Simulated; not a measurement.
# DyInRh: one candidate of a structure search, part 2 of 3

The task: take a trial cell of DyInRh to zero force and stress.

DFT PBE, scalar-relativistic, plane waves, PAW; 4f electrons in the core of a trivalent norm-conserving potential. The steps go on from the part before.

### 4 Another rough relaxation

The end of the coarse run is made exact in the group found at a tolerance of 0.06 Å and reduced to its primitive cell.

File input.yaml:

```yaml
crystal:
  lattice:
    - [4.7186736455, 0.0, 0.0]
    - [-2.3593368228, 4.0864912492, 0.0]
    - [0.0, 0.0, 3.3216790173]
  atoms:
    - { symbol: Dy, position: [0.6666666667, 0.3333333333, 0.0] }
    - { symbol: In, position: [0.0, 0.0, 0.5] }
    - { symbol: Rh, position: [0.3333333333, 0.6666666667, 0.5] }
basis:
  ecutwfc: 630
kpoints:
  mp_grid: { grid: [6, 6, 6] }
hamiltonian:
  xc: pbe
  pseudopotentials:
    kind: paw
    paw: { Dy: "pseudopotentials/pbe/nc/lanthanide_3plus/Dy.nc.paw" }
scf:
  occupations: { method: gaussian, width: 0.1 }
  lower_state_search: "off"
output:
  forces: true
  stress: true
  eigenvalues: true
relax:
  adjacent_minimum: "off"
  f_tol: 0.04
  max_steps: 70
  cell: { stress_tol: 0.4 }
```

Started as:

```console
$ dft run input.yaml --threads 1 --pin off --max-ram 2560MiB --backend cpu --events-out ev --progress --plain --runs-dir out
```

The program printed (excerpt; [...] marks lines left out):

```text
[...]
relax step   3: F+E_penalty+E_count = -13183.54732534 eV  Δ(F+E_penalty+E_count) = -3.670e-4 eV  max|allowed force component| = 9.869e-17 eV/Å  Δτ_max = 0.0000 Å  P = -0.081 GPa  Ω = 64.726 Å³  stress off target by 3.11e-1 GPa  SCF on the basis re-selected at this cell (its energy is not [...]
SCF converged after 6 iterations
Free energy (F): -13183.547325 eV
[...]
E sigma→0 (E₀):  -13183.542192 eV
[...]
  cell:  # Å, volume = 64.7262 Å³
    - [4.695827531425315, 2.8727779929913315e-11, -1.3577844097203636e-18]
    - [-2.347913765737536, 4.066705933990328, 6.788922048673755e-19]
    - [-9.55803330046014e-19, -2.6648381618670686e-35, 3.389416054045701]
  atoms:
    - { symbol: Dy, position: [0.6666666666666666, 0.33333333333333326, -2.407412430484045e-35] }
    - { symbol: In, position: [1.2037062152420224e-34, 2.775385228721175e-34, 0.5] }
    - { symbol: Rh, position: [0.33333333333333326, 0.6666666666666665, 0.5] }
```

Wall time 48 s (1 thread of Intel Xeon at 2.50GHz (Skylake/Cascade Lake), shared host); peak memory 0.4 GiB.

### 5 Spin check on a coarse mesh

File input.yaml:

```yaml
crystal:
  lattice:
    - [4.6958275314, 0.0, 0.0]
    - [-2.3479137657, 4.066705934, 0.0]
    - [0.0, 0.0, 3.389416054]
  atoms:
    - { symbol: Dy, position: [0.6666666667, 0.3333333333, 0.0] }
    - { symbol: In, position: [0.0, 0.0, 0.5] }
    - { symbol: Rh, position: [0.3333333333, 0.6666666667, 0.5], spin: 1.0 }
basis:
  ecutwfc: 630
kpoints:
  mp_grid: { grid: [6, 6, 6] }
hamiltonian:
  xc: pbe
  pseudopotentials:
    kind: paw
    paw: { Dy: "pseudopotentials/pbe/nc/lanthanide_3plus/Dy.nc.paw" }
scf:
  occupations: { method: gaussian, width: 0.1 }
  lower_state_search: "off"
output:
  forces: true
  stress: true
  eigenvalues: true
  populations: true
magnetization:
  spin_polarized: true
```

Started as:

```console
$ dft run input.yaml --threads 1 --pin off --max-ram 2560MiB --backend cpu --events-out ev --progress --plain --runs-dir out
```

The program printed (excerpt; [...] marks lines left out):

```text
[...]
SCF converged after 15 iterations
Magnetization: 0.0000 μB (20.5000 up, 20.5000 down)
Absolute magnetization: 0.0000 μB (∫|ρ↑−ρ↓|, with the PAW one-centre terms)
Spin contamination: 0.0000 ħ² per cell (⟨S²⟩ above its minimum at these occupations)
[...]
        0.034681      -0.000000       0.000000
        0.000000       0.034681       0.000000
        0.000000       0.000000      -0.310931
  P = ⅓ Tr σ = -0.0805 GPa (-0.805 kbar)
--- Band table (eV; the first three rows and the last of 56) ---
[... band rows left out ...]
[...]
--- Löwdin populations: 3 sites ---
  site symbol       q [e]    m [muB]
     0     Dy     10.6243    -0.0000
     1     In     13.3353    -0.0000
     2     Rh     16.9311     0.0000
  spilling = 0.002666 (of n_electrons = 41.000000)
```

Wall time 61 s (1 thread of Intel Xeon at 2.50GHz (Skylake/Cascade Lake), shared host); peak memory 0.44 GiB.

Per atom:

```tsv
atom	Löwdin electrons
Dy1	10.62
In2	13.34
Rh3	16.93
```

The same cell is solved with trial moments on Rh. The largest site moment that stays is 0.00 μB and the cell's total 0.00 μB. The workflow keeps spin only above 0.25 μB on a site, so the next run goes without spin.

### 6 Full relaxation

The end of the coarse run is made exact in the group found at a tolerance of 0.06 Å and reduced to its primitive cell.

File input.yaml:

```yaml
crystal:
  lattice:
    - [4.6958275314, 0.0, 0.0]
    - [-2.3479137657, 4.066705934, 0.0]
    - [0.0, 0.0, 3.389416054]
  atoms:
    - { symbol: Dy, position: [0.6666666667, 0.3333333333, 0.0] }
    - { symbol: In, position: [0.0, 0.0, 0.5] }
    - { symbol: Rh, position: [0.3333333333, 0.6666666667, 0.5] }
basis:
  ecutwfc: 630
kpoints:
  mp_grid: { grid: [12, 12, 14] }
hamiltonian:
  xc: pbe
  pseudopotentials:
    kind: paw
    paw: { Dy: "pseudopotentials/pbe/nc/lanthanide_3plus/Dy.nc.paw" }
scf:
  occupations: { method: gaussian, width: 0.1 }
output:
  forces: true
  stress: true
  eigenvalues: true
relax:
  adjacent_minimum: "off"
  f_tol: 0.01
  max_steps: 80
  cell: { stress_tol: 0.05 }
```

Started as:

```console
$ dft run input.yaml --threads 1 --pin off --max-ram 2560MiB --backend cpu --events-out ev --progress --plain --runs-dir out
```

The program printed:

```text
Warning: RAYON_NUM_THREADS=1 ignored (pool sized by the plan → 1); use --threads N
Dy: read from a norm-conserving record beside PAW files; such a site has no one-centre terms, and under a hybrid no exact exchange with its core (scaled_semilocal), whatever hamiltonian.pseudopotentials.frozen_core_exchange says
[... 10 set-up lines as earlier in the session ...]
Crystal: 3 atoms, lattice volume = 64.726 Å³
Basis set: ecut = 630 eV, 2317 PW (Γ), exchange–correlation on 80×80×60 points (8 copies of the dense FFT grid, shifted against one another)
Bands: 25, of which v1, the nominal top of the filled ones, is band 21 counted from 1 (20 counted from 0)
[... 2 set-up lines as earlier in the session ...]
k-points: 152 of 2016 (time reversal used)
[... 9 set-up lines as earlier in the session ...]
SCF iter   1: F=—  HF=-13189.199275 eV  |F-HF|=—  |Δ(HF+E_count)|=         —  Δρ=2.28e-1  dr2=6.51e1  ethr=3.10e-3  ⟨swp⟩=5.7  Hψ=17010  notcnv=0
preconditioner: auto → Kerker (q_TF=auto, 2.528 Å⁻¹)  [metal: Δε(μ)=0.000 eV  Ē_g=9.007 eV  σ=0.100 eV  W_gap=0.00  n_scr=20 (ndim 8)  ℏωp=23.1 eV  f_vac=0.000  D(μ)=5.58/eV (n_scr^D=58)]
SCF iter   2: F=—  HF=-13184.305416 eV  |F-HF|=—  |Δ(HF+E_count)|=    4.89e0  Δρ=8.42e-2  dr2=8.00e0  ethr=3.10e-3  ⟨swp⟩=4.0  Hψ=10158  notcnv=0  defer=19
SCF iter   3: F=—  HF=-13183.550176 eV  |F-HF|=—  |Δ(HF+E_count)|=   7.55e-1  Δρ=1.68e-2  dr2=3.16e-1  ethr=3.10e-3  ⟨swp⟩=3.1  Hψ=7142  notcnv=0  defer=18
SCF iter   4: F=—  HF=-13183.524337 eV  |F-HF|=—  |Δ(HF+E_count)|=   2.58e-2  Δρ=4.10e-3  dr2=7.63e-3  ethr=7.72e-4  ⟨swp⟩=2.1  Hψ=7232  notcnv=0  defer=24
SCF iter   5: F=—  HF=-13183.523609 eV  |F-HF|=—  |Δ(HF+E_count)|=   7.28e-4  Δρ=9.77e-4  dr2=6.25e-4  ethr=1.86e-5  ⟨swp⟩=3.0  Hψ=7838  notcnv=0  defer=24
SCF iter   6: F=—  HF=-13183.523505 eV  |F-HF|=—  |Δ(HF+E_count)|=   1.04e-4  Δρ=3.51e-4  dr2=7.21e-5  ethr=1.53e-6  ⟨swp⟩=2.9  Hψ=7319  notcnv=0  defer=24
SCF iter   7: F=—  HF=-13183.523493 eV  |F-HF|=—  |Δ(HF+E_count)|=   1.22e-5  Δρ=1.21e-4  dr2=9.44e-6  ethr=1.76e-7  ⟨swp⟩=2.5  Hψ=6419  notcnv=0  defer=24
SCF iter   8: F=—  HF=-13183.523490 eV  |F-HF|=—  |Δ(HF+E_count)|=   2.16e-6  Δρ=3.55e-5  dr2=7.13e-7  ethr=2.30e-8  ⟨swp⟩=2.7  Hψ=6867  notcnv=0  defer=24
SCF iter   9: F=—  HF=-13183.523490 eV  |F-HF|=—  |Δ(HF+E_count)|=   1.28e-7  Δρ=1.63e-5  dr2=1.17e-7  ethr=2.44e-10  ⟨swp⟩=11.0  Hψ=22041  notcnv=0
SCF iter  10: F=-13183.523490 eV  HF=-13183.523490 eV  |F-HF|=1.07e-9  |Δ(HF+E_count)|=   1.31e-8  Δρ=4.28e-6  dr2=3.59e-9  ethr=2.44e-10  ⟨swp⟩=5.4  Hψ=14636  notcnv=0
SCF 1 converged in 10 iterations: F = -13183.523490 eV  dr2 = 3.59e-9
relax step   1: F+E_penalty+E_count = -13183.52349030 eV  Δ(F+E_penalty+E_count) = +0.000e0 eV  max|allowed force component| = 2.313e-17 eV/Å  Δτ_max = 0.0000 Å  P = -0.012 GPa  Ω = 64.726 Å³  (10 SCF iters, dr2 threshold 1.00e-7 eV, accepted)
Crystal: 3 atoms, lattice volume = 64.876 Å³
[... 2 set-up lines as earlier in the session ...]
iter 1 solved again at ethr=5.31e-6 eV; its pass at ethr=3.10e-3 eV (dr2=2.18e-3 eV) is discarded
SCF iter   1: F=—  HF=-13183.524434 eV  |F-HF|=—  |Δ(HF+E_count)|=         —  Δρ=1.56e-3  dr2=2.16e-3  ethr=5.31e-6  ⟨swp⟩=2.9  Hψ=24130  notcnv=0
preconditioner: auto → Kerker (q_TF=auto, 2.527 Å⁻¹)  [metal: Δε(μ)=0.023 eV  Ē_g=12.578 eV  σ=0.100 eV  W_gap=0.13  n_scr=20 (ndim 8)  ℏωp=25.7 eV  f_vac=0.000  D(μ)=2.65/eV (n_scr^D=26)]
SCF iter   2: F=—  HF=-13183.524247 eV  |F-HF|=—  |Δ(HF+E_count)|=   1.87e-4  Δρ=6.39e-4  dr2=4.40e-4  ethr=5.27e-6  ⟨swp⟩=1.1  Hψ=3819  notcnv=0
SCF iter   3: F=—  HF=-13183.524220 eV  |F-HF|=—  |Δ(HF+E_count)|=   2.69e-5  Δρ=1.87e-4  dr2=1.58e-5  ethr=1.07e-6  ⟨swp⟩=2.1  Hψ=4759  notcnv=0
SCF iter   4: F=—  HF=-13183.524225 eV  |F-HF|=—  |Δ(HF+E_count)|=   4.97e-6  Δρ=1.11e-4  dr2=1.38e-5  ethr=3.84e-8  ⟨swp⟩=2.9  Hψ=7655  notcnv=0
SCF iter   5: F=—  HF=-13183.524224 eV  |F-HF|=—  |Δ(HF+E_count)|=   9.76e-7  Δρ=5.63e-5  dr2=3.53e-6  ethr=3.35e-8  ⟨swp⟩=1.5  Hψ=4239  notcnv=0
SCF iter   6: F=-13183.524224 eV  HF=-13183.524224 eV  |F-HF|=1.01e-7  |Δ(HF+E_count)|=   3.30e-7  Δρ=1.01e-5  dr2=1.16e-7  ethr=7.32e-10  ⟨swp⟩=7.4  Hψ=21528  notcnv=0
SCF 2 converged in 6 iterations: F = -13183.524224 eV  dr2 = 1.16e-7
relax step   2: F+E_penalty+E_count = -13183.52422380 eV  Δ(F+E_penalty+E_count) = -7.335e-4 eV  max|allowed force component| = 1.079e-16 eV/Å  Δτ_max = 0.0000 Å  P = +0.039 GPa  Ω = 64.876 Å³  energy of the carried Pulay correction = -5.391e-5 eV  (6 SCF iters, dr2 threshold 3.00e-7 eV, accepted)
Crystal: 3 atoms, lattice volume = 64.949 Å³
iter 1 solved again at ethr=4.09e-7 eV; its pass at ethr=3.10e-3 eV (dr2=1.68e-4 eV) is discarded
SCF iter   1: F=—  HF=-13183.524214 eV  |F-HF|=—  |Δ(HF+E_count)|=         —  Δρ=3.86e-4  dr2=1.67e-4  ethr=4.09e-7  ⟨swp⟩=3.0  Hψ=22454  notcnv=0
preconditioner: auto → Kerker (q_TF=auto, 2.527 Å⁻¹)  [metal: Δε(μ)=0.022 eV  Ē_g=12.572 eV  σ=0.100 eV  W_gap=0.12  n_scr=20 (ndim 8)  ℏωp=25.7 eV  f_vac=0.000  D(μ)=2.66/eV (n_scr^D=26)]
SCF iter   2: F=—  HF=-13183.524200 eV  |F-HF|=—  |Δ(HF+E_count)|=   1.45e-5  Δρ=1.38e-4  dr2=2.76e-5  ethr=4.07e-7  ⟨swp⟩=1.2  Hψ=3839  notcnv=0
SCF iter   3: F=—  HF=-13183.524198 eV  |F-HF|=—  |Δ(HF+E_count)|=   2.19e-6  Δρ=3.89e-5  dr2=5.68e-7  ethr=6.74e-8  ⟨swp⟩=2.2  Hψ=4781  notcnv=0
SCF iter   4: F=—  HF=-13183.524202 eV  |F-HF|=—  |Δ(HF+E_count)|=   4.82e-6  Δρ=2.34e-5  dr2=6.29e-7  ethr=1.38e-9  ⟨swp⟩=3.0  Hψ=7850  notcnv=0
SCF iter   5: F=—  HF=-13183.524202 eV  |F-HF|=—  |Δ(HF+E_count)|=   5.67e-8  Δρ=8.07e-6  dr2=7.41e-8  ethr=1.38e-9  ⟨swp⟩=1.7  Hψ=4146  notcnv=0
SCF iter   6: F=-13183.524202 eV  HF=-13183.524202 eV  |F-HF|=6.73e-11  |Δ(HF+E_count)|=   8.44e-9  Δρ=4.53e-7  dr2=2.04e-10  ethr=2.14e-11  ⟨swp⟩=6.5  Hψ=21634  notcnv=0
SCF 3 converged in 6 iterations: F = -13183.524202 eV  dr2 = 2.04e-10
relax step   3: F+E_penalty+E_count = -13183.52420243 eV  Δ(F+E_penalty+E_count) = +2.137e-5 eV  max|allowed force component| = 1.079e-16 eV/Å  Δτ_max = 0.0000 Å  P = -0.045 GPa  Ω = 64.949 Å³  energy of the carried Pulay correction = -7.984e-5 eV  (6 SCF iters, dr2 threshold 8.78e-9 eV, accepted)
Crystal: 3 atoms, lattice volume = 64.920 Å³
iter 1 solved again at ethr=3.72e-8 eV; its pass at ethr=3.10e-3 eV (dr2=1.52e-5 eV) is discarded
SCF iter   1: F=—  HF=-13183.524217 eV  |F-HF|=—  |Δ(HF+E_count)|=         —  Δρ=1.14e-4  dr2=1.58e-5  ethr=3.72e-8  ⟨swp⟩=2.2  Hψ=20017  notcnv=0
preconditioner: auto → Kerker (q_TF=auto, 2.527 Å⁻¹)  [metal: Δε(μ)=0.021 eV  Ē_g=12.572 eV  σ=0.100 eV  W_gap=0.12  n_scr=20 (ndim 8)  ℏωp=25.7 eV  f_vac=0.000  D(μ)=2.65/eV (n_scr^D=26)]
SCF iter   2: F=—  HF=-13183.524216 eV  |F-HF|=—  |Δ(HF+E_count)|=   1.14e-7  Δρ=4.82e-5  dr2=3.36e-6  ethr=3.72e-8  ⟨swp⟩=1.0  Hψ=3805  notcnv=0
SCF iter   3: F=—  HF=-13183.524217 eV  |F-HF|=—  |Δ(HF+E_count)|=   6.57e-7  Δρ=2.23e-5  dr2=3.11e-7  ethr=8.20e-9  ⟨swp⟩=2.1  Hψ=5408  notcnv=0
SCF iter   4: F=—  HF=-13183.524217 eV  |F-HF|=—  |Δ(HF+E_count)|=   6.91e-9  Δρ=7.07e-6  dr2=5.47e-8  ethr=7.58e-10  ⟨swp⟩=2.4  Hψ=6806  notcnv=0
SCF iter   5: F=—  HF=-13183.524217 eV  |F-HF|=—  |Δ(HF+E_count)|=   4.52e-9  Δρ=4.14e-6  dr2=2.03e-8  ethr=1.33e-10  ⟨swp⟩=1.9  Hψ=5348  notcnv=0
SCF iter   6: F=-13183.524217 eV  HF=-13183.524217 eV  |F-HF|=1.33e-9  |Δ(HF+E_count)|=   1.61e-9  Δρ=1.11e-6  dr2=1.46e-9  ethr=1.67e-11  ⟨swp⟩=5.4  Hψ=18031  notcnv=0
SCF 4 converged in 6 iterations: F = -13183.524217 eV  dr2 = 1.46e-9
relax step   4: F+E_penalty+E_count = -13183.52421706 eV  Δ(F+E_penalty+E_count) = -1.463e-5 eV  max|allowed force component| = 4.009e-17 eV/Å  Δτ_max = 0.0000 Å  P = -0.000 GPa  Ω = 64.920 Å³  energy of the carried Pulay correction = -6.942e-5 eV  (6 SCF iters, dr2 threshold 6.86e-9 eV, accepted)
Initial wavefunctions: pseudopotential atomic-orbital guess (no wavefunctions were taken with the density)
iter 1 solved again at ethr=2.00e-7 eV; its pass at ethr=3.10e-3 eV (dr2=8.20e-5 eV) is discarded
SCF iter   1: F=—  HF=-13183.524253 eV  |F-HF|=—  |Δ(HF+E_count)|=         —  Δρ=9.41e-5  dr2=9.09e-8  ethr=2.00e-7  ⟨swp⟩=5.1  Hψ=32112  notcnv=0
preconditioner: auto → Kerker (q_TF=auto, 2.527 Å⁻¹)  [metal: Δε(μ)=0.022 eV  Ē_g=12.572 eV  σ=0.100 eV  W_gap=0.12  n_scr=20 (ndim 8)  ℏωp=25.7 eV  f_vac=0.000  D(μ)=2.65/eV (n_scr^D=26)]
SCF iter   2: F=—  HF=-13183.524288 eV  |F-HF|=—  |Δ(HF+E_count)|=   3.55e-5  Δρ=4.76e-5  dr2=2.50e-8  ethr=2.22e-10  ⟨swp⟩=3.8  Hψ=9753  notcnv=0
SCF iter   3: F=—  HF=-13183.524298 eV  |F-HF|=—  |Δ(HF+E_count)|=   1.00e-5  Δρ=1.45e-6  dr2=7.78e-10  ethr=6.10e-11  ⟨swp⟩=2.0  Hψ=5632  notcnv=0
SCF iter   4: F=—  HF=-13183.524298 eV  |F-HF|=—  |Δ(HF+E_count)|=   2.46e-9  Δρ=4.25e-7  dr2=6.24e-11  ethr=1.90e-12  ⟨swp⟩=2.6  Hψ=6249  notcnv=0
iter 5 did not close the SCF: its close was put off for the readings that it lacked (scf_convergence_deferred on its scf_iter line)
SCF iter   5: F=-13183.524298 eV  HF=-13183.524298 eV  |F-HF|=0.00e0  |Δ(HF+E_count)|=  7.28e-12  Δρ=1.32e-7  dr2=5.74e-12  ethr=1.00e-12  ⟨swp⟩=1.6  Hψ=4358  notcnv=0
iter 6 did not close the SCF: its close was put off for the readings that it lacked (scf_convergence_deferred on its scf_iter line)
SCF iter   6: F=-13183.524298 eV  HF=-13183.524298 eV  |F-HF|=3.64e-12  |Δ(HF+E_count)|=  3.64e-12  Δρ=2.35e-8  dr2=3.93e-13  ethr=1.00e-12  ⟨swp⟩=1.6  Hψ=4192  notcnv=0
iter 7 did not close the SCF: its close was put off for the readings that it lacked (scf_convergence_deferred on its scf_iter line)
SCF iter   7: F=-13183.524298 eV  HF=-13183.524298 eV  |F-HF|=0.00e0  |Δ(HF+E_count)|=  3.64e-12  Δρ=1.59e-8  dr2=1.27e-13  ethr=1.00e-12  ⟨swp⟩=1.4  Hψ=4197  notcnv=0
iter 8 did not close the SCF: its close was put off for the readings that it lacked (scf_convergence_deferred on its scf_iter line)
SCF iter   8: F=-13183.524298 eV  HF=-13183.524298 eV  |F-HF|=3.64e-12  |Δ(HF+E_count)|=    0.00e0  Δρ=6.82e-9  dr2=2.37e-14  ethr=1.00e-12  ⟨swp⟩=1.4  Hψ=4087  notcnv=0
SCF iter   9: F=-13183.524298 eV  HF=-13183.524298 eV  |F-HF|=1.82e-12  |Δ(HF+E_count)|=  3.64e-12  Δρ=1.90e-9  dr2=1.58e-15  ethr=1.00e-12  ⟨swp⟩=6.4  Hψ=19789  notcnv=0
SCF 5 converged in 9 iterations: F = -13183.524298 eV  dr2 = 1.58e-15
relax step   5: F+E_penalty+E_count = -13183.52429804 eV  Δ(F+E_penalty+E_count) = -8.098e-5 eV  max|allowed force component| = 4.009e-17 eV/Å  Δτ_max = 0.0000 Å  P = +0.002 GPa  Ω = 64.920 Å³  stress off target by 9.34e-3 GPa  SCF on the basis re-selected at this cell (its energy is not comparable with the rows above)  (9 SCF iters)
basis re-selected at this cell: Δ(F+E_penalty+E_count) = -8.098e-5 eV, ΔP = +0.003 GPa vs the last step (what re-selecting the basis moved, of the pressure what is left beyond the Pulay correction that the steps carried, after the strain that the cell walked since its last selection, with what the two solves' SCF thresholds leave and, on support functions, any second-order correction that the steps lacked; it is no measure of the basis error at this ecutwfc). This SCF's stress stands 9.34e-3 GPa from its target on what of the cell is left free (relax.cell.stress_tol is 5.00e-2 GPa) and its largest allowed force component is 4.01e-17 eV/Å (relax.f_tol is 1.00e-2 eV/Å): within both
SCF converged after 9 iterations
Free energy (F): -13183.524298 eV
Harris-Foulkes:  -13183.524298 eV  (|F-HF|=1.82e-12)
Internal energy: -13183.511034 eV  (E = F + TS)
E sigma→0 (E₀):  -13183.517666 eV
Entropy (-TS):   -0.013264 eV (-4.421 meV/atom)
Fermi energy:    13.717423 eV
--- Per-component energies (eV) ---
  E_band       = -278.724559
  E_kinetic    = 1106.034809
  E_local      = -3726.932174  (includes V_loc(G=0)·N_el)
  E_nonlocal   = 746.403472
  E_hartree    = 1375.337533
  E_xc         = -736.250195
  E_vxc        = -580.340906  (∫ρ·V_xc dr)
  E_paw        = -7741.713817  (= ΣΔE_a)
  E_vpaw       = -574.565048  (= ΣTr[D̂ρ^β])
  E_aug_tail   = 0.000222  (compensation charges beyond the density's cutoff)
  E_ewald      = -4206.390882
  E_smearing   = -0.013264  (= −TS)
  E_closure    = -0.000000  (closes the sum)
  Σ components = -13183.524298   (vs F -13183.524298, Δ=0.00e0)
--- Forces (eV/Å), atoms counted from 1 ---
  atom   1  Dy     0.00000000    -0.00000000     0.00000000
  atom   2  In     0.00000000    -0.00000000     0.00000000
  atom   3  Rh     0.00000000    -0.00000000     0.00000000
  max |Σ_I F_I| component: 1.02e-16 eV/Å
--- Stress (GPa, compression-positive) ---
       -0.001593       0.000000       0.000000
        0.000000      -0.001593       0.000000
        0.000000       0.000000       0.009338
  P = ⅓ Tr σ = 0.0021 GPa (0.021 kbar)
--- Band table (eV; the first three rows and the last of 152) ---
  k-point 0: bands = ["-63.9957", "-33.7015", "-31.9160", "-31.9160", "-31.8742", "-9.5038", "-9.5038", "-9.2633", "-0.6137", "-0.3705", "-0.3705", "-0.3337", "-0.3337", "5.6874", "10.9301", "10.9301", "11.1287", "12.5104", "12.5104", "13.8125", "13.8125", "13.9736", "17.4746", "18.1147", "18.1147"]
  k-point 1: bands = ["-63.9957", "-33.7000", "-31.9159", "-31.9159", "-31.8754", "-9.5008", "-9.5008", "-9.2908", "-0.6002", "-0.3763", "-0.3763", "-0.3338", "-0.3338", "5.7677", "10.9177", "10.9177", "11.1777", "12.4418", "12.4418", "13.9218", "13.9218", "14.0947", "17.4836", "17.8128", "17.8128"]
  k-point 2: bands = ["-63.9955", "-33.6960", "-31.9156", "-31.9156", "-31.8788", "-9.4923", "-9.4923", "-9.3671", "-0.5625", "-0.3917", "-0.3917", "-0.3349", "-0.3349", "6.0049", "10.8842", "10.8842", "11.3055", "12.2737", "12.2737", "14.2125", "14.2125", "14.4143", "17.2948", "17.3034", "17.3034"]
  k-point 151: bands = ["-63.9945", "-33.6708", "-31.9143", "-31.9139", "-31.9004", "-9.7782", "-9.4637", "-9.4623", "-0.4922", "-0.4519", "-0.3509", "-0.3502", "-0.3258", "9.0167", "10.5405", "10.8407", "11.3957", "12.1801", "12.1979", "13.2731", "13.9494", "14.0304", "14.4016", "17.5869", "18.3441"]
--- Relaxed structure (4 steps of the walk, 4 accepted, 1 SCFs on fresh bases) ---
  F+E_penalty+E_count = -13183.52429804 eV   max|allowed force component| = 4.009e-17 eV/Å   (the final SCF, on the basis selected at the relaxed cell)
  cell:  # Å, volume = 64.9197 Å³
    - [4.684998092485147, 1.5016478589241667e-34, 0.0]
    - [-2.3424990462425734, 4.057327364773774, 0.0]
    - [0.0, 0.0, 3.4152859202245707]
  atoms:
    - { symbol: Dy, position: [0.6666666666666666, 0.3333333333333333, 0.0] }
    - { symbol: In, position: [-6.189826304972642e-35, -7.366874008669626e-35, 0.49999999999999994] }
    - { symbol: Rh, position: [0.3333333333333333, 0.6666666666666666, 0.49999999999999994] }
```

Wall time 8.7 min (1 thread of Intel Xeon at 2.50GHz (Skylake/Cascade Lake), shared host); peak memory 0.65 GiB.

Step by step:

| step | energy from step 1 (eV/cell) | largest force component (eV/Å) | pressure (GPa) | volume (Å³) |
| --- | --- | --- | --- | --- |
| 1 | 0.0000 | 0.0000 | -0.01 | 64.73 |
| 2 | -0.0007 | 0.0000 | 0.04 | 64.88 |
| 3 | -0.0007 | 0.0000 | -0.04 | 64.95 |
| 4 | -0.0007 | 0.0000 | 0.00 | 64.92 |
| 5 | -0.0008 | 0.0000 | 0.00 | 64.92 |

Step 1 is the start. Step 5 repeats the geometry before it on a plane-wave basis chosen anew for that cell, so its energy need not be comparable with the rows above.

|  | before | after | change |
| --- | --- | --- | --- |
| a (Å) | 4.696 | 4.685 | -0.2 % |
| b (Å) | 4.696 | 4.685 | -0.2 % |
| c (Å) | 3.389 | 3.415 | +0.8 % |
| volume (Å³/atom) | 21.58 | 21.64 | +0.3 % |
| shortest distance (Å) | 2.711 | 2.705 | -0.2 % |
| space group (0.01 Å) | P-6m2 | P-6m2 | same |

The run keeps the 12 symmetry operations of the start, so it could not have lowered the symmetry.

[end of part 2 of 3]
